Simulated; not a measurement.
# Nudged elastic band run: AlW₈C₈

input.yaml

```yaml
crystal:
  lattice:
    - [5.8072, 0.0, 0.0]
    - [0.0, 5.656, 0.0]
    - [0.0, 0.0, 17.190986]
  atoms:
    - { symbol: W, position: [0.0, 0.0, 0.05817] }
    - { symbol: C, position: [0.00154972, 0.25079952, 0.14514969] }
    - { symbol: W, position: [0.24449068, -6.658e-05, 0.19673813] }
    - { symbol: C, position: [0.20651185, 0.24622036, 0.29889719] }
    - { symbol: W, position: [0.0, 0.5, 0.05817] }
    - { symbol: C, position: [0.00147638, 0.74925538, 0.14514262] }
    - { symbol: W, position: [0.25215418, 0.49995835, 0.20228843] }
    - { symbol: C, position: [0.20651473, 0.7536523, 0.29891004] }
    - { symbol: W, position: [0.5, 0.0, 0.05817] }
    - { symbol: C, position: [0.50498717, 0.25223088, 0.15299922] }
    - { symbol: W, position: [0.75400269, 6.573e-05, 0.207248] }
    - { symbol: C, position: [0.98592087, 0.24511805, 0.27309946] }
    - { symbol: W, position: [0.5, 0.5, 0.05817] }
    - { symbol: C, position: [0.50497334, 0.74772973, 0.15300036] }
    - { symbol: W, position: [0.76586792, 0.50002974, 0.20101918] }
    - { symbol: C, position: [0.98595209, 0.7541995, 0.27308158] }
    - { symbol: Al, position: [1.44034202, -3.436e-05, 0.33394056] }
basis:
  ecutwfc: 420.0
kpoints:
  mp_grid: { grid: [4, 5, 1] }
hamiltonian:
  xc: pbe
  pseudopotentials: { kind: paw, paw: { folder: soft_1 } }
scf:
  occupations: { method: fermi_dirac, width: 0.1 }
  lower_state_search: "off"
neb:
  images: 7
  f_tol: 0.03
  initial_path: linear
  max_iterations: 21
  optimiser: lbfgs
  spring: { min: 2.0, max: 10.0 }
  constraints: [{ sites: [0, 4, 8, 12] }]
  final_atoms:
    - { symbol: W, position: [0.0, 0.0, 0.05817] }
    - { symbol: C, position: [0.00147638, 0.24925538, 0.14514262] }
    - { symbol: W, position: [0.25215418, -4.165e-05, 0.20228843] }
    - { symbol: C, position: [0.20651473, 0.2536523, 0.29891004] }
    - { symbol: W, position: [0.0, 0.5, 0.05817] }
    - { symbol: C, position: [0.00154972, 0.75079952, 0.14514969] }
    - { symbol: W, position: [0.24449068, 0.49993342, 0.19673813] }
    - { symbol: C, position: [0.20651185, 0.74622036, 0.29889719] }
    - { symbol: W, position: [0.5, 0.0, 0.05817] }
    - { symbol: C, position: [0.50497334, 0.24772973, 0.15300036] }
    - { symbol: W, position: [0.76586792, 2.974e-05, 0.20101918] }
    - { symbol: C, position: [0.98595209, 0.2541995, 0.27308158] }
    - { symbol: W, position: [0.5, 0.5, 0.05817] }
    - { symbol: C, position: [0.50498717, 0.75223088, 0.15299922] }
    - { symbol: W, position: [0.75400269, 0.50006573, 0.207248] }
    - { symbol: C, position: [0.98592087, 0.74511805, 0.27309946] }
    - { symbol: Al, position: [1.44034202, 0.49996564, 0.33394056] }
  order_check: false
```

Run as:

```bash
$ dft run input.yaml --threads 4 --pin off --max-ram 10240MiB --backend cpu --events-out ev --progress --plain --runs-dir out
```

Output, in part (warnings, iteration lines):

```
NEB end point (image 8): max|allowed force component| = 1.633e-2 eV/Å (the criterion of neb.relax_end_points is 1.000e-2)
NEB iter   1: max|band force component| = 1.645e1 eV/Å  barrier→ = 3.7185 eV  barrier← = 3.7185 eV  Δτ_max = 0.2000 Å  (99 SCF iters)
NEB iter   2: max|band force component| = 1.249e1 eV/Å  barrier→ = 1.9965 eV  barrier← = 1.9965 eV  Δτ_max = 0.0862 Å  (52 SCF iters)
NEB iter   3: max|band force component| = 2.314e0 eV/Å  barrier→ = 1.0368 eV  barrier← = 1.0368 eV  Δτ_max = 0.0308 Å  (46 SCF iters)
NEB iter   4: max|band force component| = 1.303e0 eV/Å  barrier→ = 0.9854 eV  barrier← = 0.9854 eV  Δτ_max = 0.0440 Å  (45 SCF iters)
NEB iter   5: max|band force component| = 1.440e0 eV/Å  barrier→ = 0.9666 eV  barrier← = 0.9666 eV  Δτ_max = 0.0219 Å  (45 SCF iters)
NEB iter   6: max|band force component| = 6.445e-1 eV/Å  barrier→ = 0.9333 eV  barrier← = 0.9333 eV  Δτ_max = 0.0388 Å  (38 SCF iters)
NEB iter   7: max|band force component| = 1.451e0 eV/Å  barrier→ = 0.9187 eV  barrier← = 0.9187 eV  Δτ_max = 0.0243 Å  (43 SCF iters)
NEB iter   8: max|band force component| = 6.175e-1 eV/Å  barrier→ = 0.8926 eV  barrier← = 0.8926 eV  Δτ_max = 0.0089 Å  (37 SCF iters)
NEB iter   9: max|band force component| = 7.341e-1 eV/Å  barrier→ = 0.8854 eV  barrier← = 0.8854 eV  Δτ_max = 0.0108 Å  (35 SCF iters)
NEB iter  10: max|band force component| = 3.763e-1 eV/Å  barrier→ = 0.8738 eV  barrier← = 0.8738 eV  CI = image 4  Δτ_max = 0.0066 Å  (36 SCF iters)
NEB iter  11: max|band force component| = 3.658e-1 eV/Å  barrier→ = 0.8674 eV  barrier← = 0.8674 eV  CI = image 4  Δτ_max = 0.1259 Å  (31 SCF iters)
NEB iter  12: max|band force component| = 5.272e-1 eV/Å  barrier→ = 0.7901 eV  barrier← = 0.7901 eV  CI = image 4  Δτ_max = 0.0087 Å  (49 SCF iters)
NEB iter  13: max|band force component| = 3.508e-1 eV/Å  barrier→ = 0.7839 eV  barrier← = 0.7839 eV  CI = image 4  Δτ_max = 0.0143 Å  (36 SCF iters)
NEB iter  14: max|band force component| = 6.053e-1 eV/Å  barrier→ = 0.7801 eV  barrier← = 0.7801 eV  CI = image 4  Δτ_max = 0.0091 Å  (36 SCF iters)
NEB iter  15: max|band force component| = 2.947e-1 eV/Å  barrier→ = 0.7751 eV  barrier← = 0.7751 eV  CI = image 4  Δτ_max = 0.0068 Å  (34 SCF iters)
NEB iter  16: max|band force component| = 3.108e-1 eV/Å  barrier→ = 0.7732 eV  barrier← = 0.7732 eV  CI = image 4  Δτ_max = 0.0049 Å  (33 SCF iters)
NEB iter  17: max|band force component| = 2.914e-1 eV/Å  barrier→ = 0.7703 eV  barrier← = 0.7703 eV  CI = image 4  Δτ_max = 0.0117 Å  (31 SCF iters)
NEB iter  18: max|band force component| = 4.785e-1 eV/Å  barrier→ = 0.7681 eV  barrier← = 0.7681 eV  CI = image 4  Δτ_max = 0.0073 Å  (35 SCF iters)
NEB iter  19: max|band force component| = 2.582e-1 eV/Å  barrier→ = 0.7648 eV  barrier← = 0.7648 eV  CI = image 4  Δτ_max = 0.0056 Å  (32 SCF iters)
NEB iter  20: max|band force component| = 2.455e-1 eV/Å  barrier→ = 0.7634 eV  barrier← = 0.7634 eV  CI = image 4  Δτ_max = 0.0703 Å  (31 SCF iters)
NEB iter  21: max|band force component| = 6.546e-1 eV/Å  barrier→ = 0.7516 eV  barrier← = 0.7516 eV  CI = image 4  Δτ_max = 0.0101 Å  (45 SCF iters)
Error: NEB band did not converge after 21 iterations: max|band force component| = 6.55e-1 eV/Å (threshold 3.0e-2); raise `neb.max_iterations` in a new run, which can start from the last band evaluated (`neb.initial_path`, with `crystal.atoms` and `neb.final_atoms` set to its first and last images), …
```

It did not converge within its limit. The band didn't meet its force threshold, so its energies are provisional: the largest band force was still 0.65 eV/Å, and over the last iterations the top moved between 0.75 and 0.76 eV. Limits of this set-up: coarse k mesh, thin slab, slab without dipole correction, a typed lattice constant that wasn't relaxed here.

Final band (atoms are numbered from 1 in the order of the input):

```json
{"image": "0", "path coordinate (Å)": "0.00", "energy (eV)": "0.00", "W3–Al17 (Å)": "2.62", "W11–Al17 (Å)": "2.84", "W7–Al17 (Å)": "3.78"}
{"image": "1", "path coordinate (Å)": "0.53", "energy (eV)": "0.37", "W3–Al17 (Å)": "2.69", "W11–Al17 (Å)": "2.78", "W7–Al17 (Å)": "3.52"}
{"image": "2", "path coordinate (Å)": "0.89", "energy (eV)": "0.65", "W3–Al17 (Å)": "2.78", "W11–Al17 (Å)": "2.76", "W7–Al17 (Å)": "3.34"}
{"image": "3", "path coordinate (Å)": "1.22", "energy (eV)": "0.75", "W3–Al17 (Å)": "2.85", "W11–Al17 (Å)": "2.78", "W7–Al17 (Å)": "3.14"}
{"image": "4", "path coordinate (Å)": "1.56", "energy (eV)": "0.75", "W3–Al17 (Å)": "2.96", "W11–Al17 (Å)": "2.86", "W7–Al17 (Å)": "2.96"}
{"image": "5", "path coordinate (Å)": "1.90", "energy (eV)": "0.74", "W3–Al17 (Å)": "3.14", "W11–Al17 (Å)": "3.11", "W7–Al17 (Å)": "2.85"}
{"image": "6", "path coordinate (Å)": "2.24", "energy (eV)": "0.65", "W3–Al17 (Å)": "3.34", "W11–Al17 (Å)": "3.40", "W7–Al17 (Å)": "2.78"}
{"image": "7", "path coordinate (Å)": "2.60", "energy (eV)": "0.37", "W3–Al17 (Å)": "3.52", "W11–Al17 (Å)": "3.69", "W7–Al17 (Å)": "2.69"}
{"image": "8", "path coordinate (Å)": "3.13", "energy (eV)": "0.00", "W3–Al17 (Å)": "3.78", "W11–Al17 (Å)": "4.10", "W7–Al17 (Å)": "2.62"}
```

Run time: 39 min on 4 threads of Arm Neoverse V1, on a shared host, peak memory 3.8 GiB.
